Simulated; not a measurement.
**Sn2Ir: single points about a listed cell**

A set of self-consistent runs on Sn2Ir under random distortions, further strains and shifts, other functionals, to map its energy surface near the listed cell.

Program: an electronic-structure code. Level of theory: DFT PBE, scalar-relativistic, plane waves, PAW. These are calculated values, not measurements.

1 further run of the same task is left out (set aside as unsound or not needed).

## (1) The system as given

Symmetry: Fm-3m, No. 225, cubic system. The conventional cell has a = 6.338 Å, b = 6.338 Å, c = 6.338 Å, α = 90.00°, β = 90.00°, γ = 90.00°. Sn (site symmetry -43m) has 4 Ir at 2.74 Å as nearest neighbours. Ir (site symmetry m-3m) is surrounded by 8 Sn at 2.74 Å.

Structure file:

```xyz
3
Lattice="0.0000 3.1690 3.1690 3.1690 0.0000 3.1690 3.1690 3.1690 0.0000" Properties=species:S:1:pos:R:3 pbc="T T T"
Sn    1.5845    1.5845    1.5845
Sn    4.7535    4.7535    4.7535
Ir    0.0000    0.0000    0.0000
```

The structure comes from the Crystallography Open Database.

## (2) A random distortion, cell strained

The change: strain xx, yy, zz, yz, xz, xy = +2.6, +4.8, +3.9, -1.5, -0.4, +3.0 %; atoms moved by 0.15 Å root mean square, at most 0.19 Å.

The input, input.yaml:

```yaml
crystal:
  lattice:
    - [0.08118978, 3.27506643, 3.24771796]
    - [3.23697505, 0.04905612, 3.27985162]
    - [3.34592527, 3.41615031, -0.0598941]
  atoms:
    - { symbol: Sn, position: [0.2840422846, 0.2593215525, 0.2459861155] }
    - { symbol: Sn, position: [0.7092379299, 0.7350504891, 0.7705064689] }
    - { symbol: Ir, position: [0.0067197854, 0.0056279583, -0.0164925844] }
basis:
  ecutwfc: 420
kpoints:
  mp_grid: { grid: [10, 10, 10] }
hamiltonian:
  xc: pbe
scf:
  occupations: { method: gaussian, width: 0.1 }
output:
  forces: true
  stress: true
  eigenvalues: true
  populations: true
```

Started as:

```
$ dft run input.yaml --threads 1 --pin off --max-ram 1331MiB --backend cpu --events-out ev --progress --plain --runs-dir out
```

What it wrote, shortened:

```text
Warning: RAYON_NUM_THREADS=1 ignored (pool sized by the plan → 1); use --threads N
[...]
Pseudopotentials: kind: paw
Pseudopotential: Sn, paw, valence charge 14, recommended cutoff 420 eV (normal), Sn.paw
Pseudopotential: Ir, paw, valence charge 17, recommended cutoff 420 eV (normal), Ir.paw
Functional definition: PBE
[...]
Crystal: 3 atoms, lattice volume = 71.046 Å³
Basis set: ecut = 420 eV, 1383 PW (Γ), exchange–correlation on 64×64×64 points (8 copies of the dense FFT grid, shifted against one another)
Bands: 27, of which v1, the nominal top of the filled ones, is band 23 counted from 1 (22 counted from 0)
Symmetry: 1 space group operations
Space group: P1 (ITA 1), of the structure as read, at distance tolerance 4.1e-5 Å
k-points: 504 of 1000 (time reversal used)
[...]
SCF iter   1: F=—  HF=-23984.085288 eV  |F-HF|=—  |Δ(HF+E_count)|=         —  Δρ=3.77e-3  dr2=1.42e-2  ethr=1.77e-3  ⟨swp⟩=6.1  Hψ=58420  notcnv=0
[...]
SCF iter   6: F=-23984.084182 eV  HF=-23984.084182 eV  |F-HF|=5.73e-9  |Δ(HF+E_count)|=   2.34e-7  Δρ=4.44e-6  dr2=1.42e-8  ethr=2.22e-10  ⟨swp⟩=6.8  Hψ=60131  notcnv=0
[...]
SCF converged after 6 iterations
Free energy (F): -23984.084182 eV
[...]
E sigma→0 (E₀):  -23984.080815 eV
Entropy (-TS):   -0.006733 eV (-2.244 meV/atom)
Fermi energy:    12.825044 eV
[...]
--- Forces (eV/Å), atoms counted from 1 ---
  atom   1  Sn     0.21742525    -0.61435560    -1.37662435
  atom   2  Sn    -0.41388478     0.74216470     1.74491203
  atom   3  Ir     0.19645783    -0.12781321    -0.36828522
[...]
--- Stress (GPa, compression-positive) ---
       -2.139686      -5.541645      -2.435710
       -5.541645      -3.155024       1.813978
       -2.435710       1.813979      -1.230657
  P = ⅓ Tr σ = -2.1751 GPa (-21.751 kbar)
--- Band table (eV; the first three rows and the last of 504) ---
  k-point 0: bands = ["-78.5546", "-35.5780", "-35.4724", "-35.3968", "-8.7013", "-8.6382", "-8.6021", "-8.5649", "-8.5523", "-8.4678", "-8.4495", "-8.4338", "-8.3526", "-8.3392", "1.9599", "8.7085", "8.8086", "9.1171", "10.1333", "10.9056", "11.0112", "15.3414", "15.7519", "16.0714", [...]
--- Löwdin populations: 3 sites ---
  site symbol       q [e]
     0     Sn     13.9152
     1     Sn     13.9035
     2     Ir     16.9606
  spilling = 0.004902 (of n_electrons = 45.000000)
```

Wall time 2.1 min (1 thread of an Arm CPU, shared host); peak memory 0.98 GiB.

Per atom:

| atom | Löwdin electrons |
| --- | --- |
| Sn1 | 13.92 |
| Sn2 | 13.90 |
| Ir3 | 16.96 |

The Löwdin counts miss 0.22 of the 45 electrons, which the atomic orbitals do not span, so they are no charges.

## (3) A change within a subgroup

Against the listed cell: strain xx, yy, zz, yz, xz, xy = +0.1, +0.0, +0.0, +4.0, -3.3, -3.3 %; atoms moved by 0.10 Å root mean square, at most 0.12 Å.

The input, input.yaml:

```yaml
crystal:
  lattice:
    - [-0.21099202, 3.29528465, 3.29528465]
    - [3.06638778, 0.02126399, 3.06302864]
    - [3.06638778, 3.06302864, 0.02126399]
  atoms:
    - { symbol: Sn, position: [0.2840115826, 0.2391552638, 0.2391552638] }
    - { symbol: Sn, position: [0.7485494995, 0.7487573459, 0.7487573459] }
    - { symbol: Ir, position: [-0.0325610821, 0.0120873903, 0.0120873903] }
basis:
  ecutwfc: 420
kpoints:
  mp_grid: { grid: [10, 10, 10] }
hamiltonian:
  xc: pbe
scf:
  occupations: { method: gaussian, width: 0.1 }
output:
  forces: true
  stress: true
  eigenvalues: true
  populations: true
```

Started as:

```
$ dft run input.yaml --threads 1 --pin off --max-ram 1331MiB --backend cpu --events-out ev --progress --plain --runs-dir out
```

What it wrote, shortened:

```text
Warning: RAYON_NUM_THREADS=1 ignored (pool sized by the plan → 1); use --threads N
[...]
Pseudopotentials: kind: paw
Pseudopotential: Sn, paw, valence charge 14, recommended cutoff 420 eV (normal), Sn.paw
Pseudopotential: Ir, paw, valence charge 17, recommended cutoff 420 eV (normal), Ir.paw
Functional definition: PBE
[...]
Crystal: 3 atoms, lattice volume = 63.451 Å³
Basis set: ecut = 420 eV, 1245 PW (Γ), exchange–correlation on 64×60×60 points (8 copies of the dense FFT grid, shifted against one another)
Bands: 27, of which v1, the nominal top of the filled ones, is band 23 counted from 1 (22 counted from 0)
Symmetry: 2 space group operations
Space group: Cm (ITA 8), of the structure as read, at distance tolerance 4.0e-5 Å
k-points: 282 of 1000 (time reversal used)
[...]
SCF iter   1: F=—  HF=-23984.293033 eV  |F-HF|=—  |Δ(HF+E_count)|=         —  Δρ=2.74e-3  dr2=3.76e-3  ethr=1.77e-3  ⟨swp⟩=6.0  Hψ=32567  notcnv=0
[...]
SCF iter   6: F=-23984.293289 eV  HF=-23984.293289 eV  |F-HF|=5.28e-9  |Δ(HF+E_count)|=   2.88e-8  Δρ=4.56e-6  dr2=1.54e-8  ethr=2.22e-10  ⟨swp⟩=6.6  Hψ=31673  notcnv=0
[...]
SCF converged after 6 iterations
Free energy (F): -23984.293289 eV
[...]
E sigma→0 (E₀):  -23984.290927 eV
Entropy (-TS):   -0.004724 eV (-1.575 meV/atom)
Fermi energy:    14.926239 eV
[...]
--- Forces (eV/Å), atoms counted from 1 ---
  atom   1  Sn     0.35369518    -0.48035492    -0.48035492
  atom   2  Sn     0.54611079    -0.09183775    -0.09183775
  atom   3  Ir    -0.89979557     0.57218475     0.57218475
[...]
--- Stress (GPa, compression-positive) ---
        7.648967       0.662597       0.662597
        0.662597       7.890882      -2.515613
        0.662597      -2.515613       7.890882
  P = ⅓ Tr σ = 7.8102 GPa (78.102 kbar)
--- Band table (eV; the first three rows and the last of 282) ---
[... band rows left out ...]
[...]
--- Löwdin populations: 3 sites ---
  site symbol       q [e]
     0     Sn     13.9364
     1     Sn     13.8771
     2     Ir     16.9602
  spilling = 0.005030 (of n_electrons = 45.000000)
```

Run time: 64 s. Hardware: 1 thread of an Arm CPU, shared host; peak memory 0.65 GiB.

Per atom:

| atom | Löwdin electrons |
| --- | --- |
| Sn1 | 13.94 |
| Sn2 | 13.88 |
| Ir3 | 16.96 |

The Löwdin counts miss 0.23 of the 45 electrons, which the atomic orbitals do not span, so they are no charges.

## (4) Another functional, on a distorted cell: PBEsol

What differs from the listed cell: strain xx, yy, zz, yz, xz, xy = +1.9, +1.9, +1.9, +0.0, +0.0, +0.0 %.

The input, input.yaml:

```yaml
crystal:
  lattice:
    - [0.0, 3.23070043, 3.23070043]
    - [3.23070043, 0.0, 3.23070043]
    - [3.23070043, 3.23070043, 0.0]
  atoms:
    - { symbol: Sn, position: [0.25, 0.25, 0.25] }
    - { symbol: Sn, position: [0.75, 0.75, 0.75] }
    - { symbol: Ir, position: [0.0, 0.0, 0.0] }
basis:
  ecutwfc: 420
kpoints:
  mp_grid: { grid: [12, 12, 12] }
hamiltonian:
  xc: pbesol
scf:
  occupations: { method: gaussian, width: 0.1 }
output:
  forces: true
  stress: true
  eigenvalues: true
```

Started as:

```
$ dft run input.yaml --threads 1 --pin off --max-ram 1331MiB --backend cpu --events-out ev --progress --plain --runs-dir out
```

What it wrote, shortened:

```text
Warning: RAYON_NUM_THREADS=1 ignored (pool sized by the plan → 1); use --threads N
[...]
Pseudopotentials: kind: paw
Pseudopotential: Sn, paw, valence charge 14, recommended cutoff 420 eV (normal), Sn.paw
Pseudopotential: Ir, paw, valence charge 17, recommended cutoff 420 eV (normal), Ir.paw
Functional definition: PBEsol
[...]
Crystal: 3 atoms, lattice volume = 67.440 Å³
Basis set: ecut = 420 eV, 1363 PW (Γ), exchange–correlation on 64×64×64 points (8 copies of the dense FFT grid, shifted against one another)
Bands: 27, of which v1, the nominal top of the filled ones, is band 23 counted from 1 (22 counted from 0)
Symmetry: 48 space group operations
Space group: Fm-3m (ITA 225), of the structure as read, at distance tolerance 4.1e-5 Å
k-points: 72 of 1728
[...]
SCF iter   1: F=—  HF=-23699.403095 eV  |F-HF|=—  |Δ(HF+E_count)|=         —  Δρ=3.96e-3  dr2=6.25e-3  ethr=1.77e-3  ⟨swp⟩=6.0  Hψ=8208  notcnv=0
[...]
SCF iter   6: F=-23699.402918 eV  HF=-23699.402918 eV  |F-HF|=1.43e-9  |Δ(HF+E_count)|=   1.04e-8  Δρ=2.66e-6  dr2=4.62e-9  ethr=2.22e-10  ⟨swp⟩=6.5  Hψ=7820  notcnv=0
[...]
SCF converged after 6 iterations
Free energy (F): -23699.402918 eV
[...]
E sigma→0 (E₀):  -23699.398628 eV
Entropy (-TS):   -0.008579 eV (-2.860 meV/atom)
Fermi energy:    13.516759 eV
[...]
--- Forces (eV/Å), atoms counted from 1 ---
  atom   1  Sn     0.00000000     0.00000000     0.00000000
  atom   2  Sn     0.00000000     0.00000000    -0.00000000
  atom   3  Ir    -0.00000000     0.00000000     0.00000000
[...]
--- Stress (GPa, compression-positive) ---
       -5.859319      -0.000000       0.000000
       -0.000000      -5.859319      -0.000000
       -0.000000       0.000000      -5.859319
  P = ⅓ Tr σ = -5.8593 GPa (-58.593 kbar)
--- Band table (eV; the first three rows and the last of 72) ---
[... band rows left out ...]
[...]
```

Run time: 7.7 s. Hardware: 1 thread of an Arm CPU, shared host; peak memory 0.4 GiB.

## (5) Functional and cell changed: r2SCAN

Against the listed cell: strain xx, yy, zz, yz, xz, xy = +0.2, +0.2, +0.2, +0.0, +0.0, +0.0 %.

The input, input.yaml:

```yaml
crystal:
  lattice:
    - [0.0, 3.17467251, 3.17467251]
    - [3.17467251, 0.0, 3.17467251]
    - [3.17467251, 3.17467251, 0.0]
  atoms:
    - { symbol: Sn, position: [0.25, 0.25, 0.25] }
    - { symbol: Sn, position: [0.75, 0.75, 0.75] }
    - { symbol: Ir, position: [0.0, 0.0, 0.0] }
basis:
  ecutwfc: 500
kpoints:
  mp_grid: { grid: [12, 12, 12] }
hamiltonian:
  xc: r2scan
scf:
  occupations: { method: gaussian, width: 0.1 }
output:
  forces: true
  stress: true
  eigenvalues: true
```

Started as:

```
$ dft run input.yaml --threads 1 --pin off --max-ram 1331MiB --backend cpu --events-out ev --progress --plain --runs-dir out
```

What it wrote, shortened:

```text
Warning: RAYON_NUM_THREADS=1 ignored (pool sized by the plan → 1); use --threads N
[...]
Pseudopotentials: kind: paw
Pseudopotential: Sn, paw, valence charge 14, recommended cutoff 500 eV (meta_gga), Sn.paw
Pseudopotential: Ir, paw, valence charge 17, recommended cutoff 500 eV (meta_gga), Ir.paw
Functional definition: r2SCAN
[...]
Crystal: 3 atoms, lattice volume = 63.992 Å³
Basis set: ecut = 500 eV, 1639 PW (Γ), exchange–correlation on 144×144×144 points (64 copies of the dense FFT grid, shifted against one another)
Bands: 27, of which v1, the nominal top of the filled ones, is band 23 counted from 1 (22 counted from 0)
Symmetry: 48 space group operations
Space group: Fm-3m (ITA 225), of the structure as read, at distance tolerance 4.0e-5 Å
k-points: 72 of 1728
[...]
SCF iter   1: F=—  HF=-24026.889074 eV  |F-HF|=—  |Δ(HF+E_count)|=         —  Δρ=1.20e-2  dr2=1.41e-1  dr2_τ=7.10e-2  ethr=1.77e-3  ⟨swp⟩=5.8  Hψ=8174  notcnv=0
[...]
SCF iter   6: F=-24026.896655 eV  HF=-24026.896655 eV  |F-HF|=1.94e-9  |Δ(HF+E_count)|=   1.75e-7  Δρ=2.94e-6  dr2=4.77e-9  dr2_τ=4.14e-10  ethr=2.19e-10  ⟨swp⟩=5.5  Hψ=9146  notcnv=0
[...]
SCF converged after 6 iterations
Free energy (F): -24026.896655 eV
[...]
E sigma→0 (E₀):  -24026.892874 eV
Entropy (-TS):   -0.007562 eV (-2.521 meV/atom)
Fermi energy:    14.604519 eV
[...]
--- Forces (eV/Å), atoms counted from 1 ---
  atom   1  Sn    -0.00000000    -0.00000000    -0.00000000
  atom   2  Sn     0.00000000     0.00000000    -0.00000000
  atom   3  Ir    -0.00000000     0.00000000    -0.00000000
[...]
--- Stress (GPa, compression-positive) ---
        0.955205       0.000000      -0.000000
        0.000000       0.955205      -0.000000
        0.000000      -0.000000       0.955205
  P = ⅓ Tr σ = 0.9552 GPa (9.552 kbar)
--- Band table (eV; the first three rows and the last of 72) ---
[... band rows left out ...]
[...]
```

Wall time 20 s (1 thread of an Arm CPU, shared host); peak memory 0.62 GiB.

## (6) A change within the space group

Against the listed cell: strain xx, yy, zz, yz, xz, xy = -1.1, -1.1, -1.1, +0.0, +0.0, +0.0 %.

The input, input.yaml:

```yaml
crystal:
  lattice:
    - [0.0, 3.13455297, 3.13455297]
    - [3.13455297, 0.0, 3.13455297]
    - [3.13455297, 3.13455297, 0.0]
  atoms:
    - { symbol: Sn, position: [0.25, 0.25, 0.25] }
    - { symbol: Sn, position: [0.75, 0.75, 0.75] }
    - { symbol: Ir, position: [0.0, 0.0, 0.0] }
basis:
  ecutwfc: 420
kpoints:
  mp_grid: { grid: [12, 12, 12] }
hamiltonian:
  xc: pbe
scf:
  occupations: { method: gaussian, width: 0.1 }
output:
  forces: true
  stress: true
  eigenvalues: true
```

Started as:

```
$ dft run input.yaml --threads 1 --pin off --max-ram 1331MiB --backend cpu --events-out ev --progress --plain --runs-dir out
```

What it wrote, shortened:

```text
Warning: RAYON_NUM_THREADS=1 ignored (pool sized by the plan → 1); use --threads N
[...]
Pseudopotentials: kind: paw
Pseudopotential: Sn, paw, valence charge 14, recommended cutoff 420 eV (normal), Sn.paw
Pseudopotential: Ir, paw, valence charge 17, recommended cutoff 420 eV (normal), Ir.paw
Functional definition: PBE
[...]
Crystal: 3 atoms, lattice volume = 61.597 Å³
Basis set: ecut = 420 eV, 1243 PW (Γ), exchange–correlation on 60×60×60 points (8 copies of the dense FFT grid, shifted against one another)
Bands: 27, of which v1, the nominal top of the filled ones, is band 23 counted from 1 (22 counted from 0)
Symmetry: 48 space group operations
Space group: Fm-3m (ITA 225), of the structure as read, at distance tolerance 3.9e-5 Å
k-points: 72 of 1728
[...]
SCF iter   1: F=—  HF=-23984.385969 eV  |F-HF|=—  |Δ(HF+E_count)|=         —  Δρ=1.97e-3  dr2=1.88e-3  ethr=1.77e-3  ⟨swp⟩=5.9  Hψ=8217  notcnv=0
[...]
SCF iter   6: F=-23984.386346 eV  HF=-23984.386346 eV  |F-HF|=3.60e-10  |Δ(HF+E_count)|=   1.93e-8  Δρ=1.16e-6  dr2=5.08e-10  ethr=9.26e-11  ⟨swp⟩=3.2  Hψ=7553  notcnv=0
[...]
SCF converged after 6 iterations
Free energy (F): -23984.386346 eV
[...]
E sigma→0 (E₀):  -23984.382388 eV
Entropy (-TS):   -0.007917 eV (-2.639 meV/atom)
Fermi energy:    15.491962 eV
[...]
--- Forces (eV/Å), atoms counted from 1 ---
  atom   1  Sn     0.00000000     0.00000000     0.00000000
  atom   2  Sn     0.00000000    -0.00000000     0.00000000
  atom   3  Ir    -0.00000000     0.00000000     0.00000000
[...]
--- Stress (GPa, compression-positive) ---
       10.534660       0.000000      -0.000000
        0.000000      10.534660       0.000000
        0.000000      -0.000000      10.534660
  P = ⅓ Tr σ = 10.5347 GPa (105.347 kbar)
--- Band table (eV; the first three rows and the last of 72) ---
[... band rows left out ...]
[...]
```

Run time: 7.5 s. Hardware: 1 thread of an Arm CPU, shared host; peak memory 0.39 GiB.

## (7) Results

```
step                                             case  energy (meV/atom)  pressure (GPa)  largest force (eV/Å)  gap on the mesh (eV)
   2               a random distortion, cell strained               +0.0            -2.2                  1.94                  0.00
   3                       a change within a subgroup              -70.0             7.8                  1.21                  0.00
   4  another functional, on a distorted cell: PBEsol                n/a            -5.9                  0.00                  0.00
   5              functional and cell changed: r2SCAN                n/a             1.0                  0.00                  0.00
   6                  a change within the space group            -100.5*            10.5                  0.00                  0.00
```

Energies are counted from step 2, with the smearing taken to zero; a star marks another k mesh, which can shift energies by itself, so starred rows don't rank against the others. Other atoms or functionals have another zero of energy (n/a). A gap of 0.00 means none on the mesh at this level.

What this shows: Among the distorted cells of the listed formula and level the largest force, 1.94 eV/Å, acts on Sn2 in step 2. The distorted cells of the listed formula and level show no gap on the mesh. Spin-orbit coupling is left out for Ir.
